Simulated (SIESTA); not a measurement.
Crystal: IrRu.

```
Ir Ru
1.0
     2.72491    0.00000    0.00000
    -1.36246    2.35984    0.00000
     0.00000    0.00000    4.33070
Ir Ru
1 1
Direct
  0.00000 0.00000 0.50000
  0.66667 0.33333 0.00000
```

The cell comes from a database or a generator and needn't be the stable form of this composition.

```yaml
Program: SIESTA 5.4.2
Task: single point
Functional: PBE
Potentials_or_basis: PseudoDojo 0.4 standard (PBE files)
Basis: DZP (energy shift 0.003 Ry; two zetas on semicore shells)
Grid_cutoff: 800 Ry
Energy_shift: 0.003 Ry
k_mesh: 11 × 11 × 6
Occupations: fermi-dirac, width 0.05 eV
Spin: no spin polarisation
```

On this cell: pressure 8.7 GPa; largest force under 0.003 eV/Å; band gap on the k mesh none (metal or under the smearing width).

The same run follows on a disturbed copy (atoms moved at random, drawn with an rms of 0.05 Å):

```xyz
2
Lattice="2.7249 0.0000 0.0000 -1.3625 2.3598 0.0000 0.0000 0.0000 4.3307" Properties=species:S:1:pos:R:3 pbc="T T T"
Ir    0.0071   -0.0023    2.1344
Ru    1.3331    0.7414   -0.0248
```

What does the disturbed cell give?

The energy (extrapolated to zero smearing) moves by +6.1 meV/atom; pressure 8.9 GPa; largest force 0.428 eV/Å; band gap on the k mesh none (metal or under the smearing width).

Forces on the atoms (eV/Å):
```
Ir  -0.265 -0.321  0.100
Ru   0.263  0.321 -0.098
```

Stress tensor (GPa, compression positive):
```
 9.74  0.67 -0.06
 0.67  8.24 -0.06
-0.06 -0.06  8.83
```

Caveats: short orbitals over semicore shells can move pressures by several GPa; the valence orbitals were made in a potential fitted to the semicore shell under them, which widens gaps by tenths of an eV or more; the basis of atomic orbitals isn't converged, which shifts pressures, moduli and gaps.

Run times: of two timed runs behind this (PBE single point; inputs of 2 atoms), the shorter took 2.4 min of wall time and the longer 2.5 min, on one thread of Intel Xeon Platinum 8375C (Ice Lake). Launch command: `siesta IrRu.fdf > IrRu.out 2>&1`. The hosts were shared with other jobs.
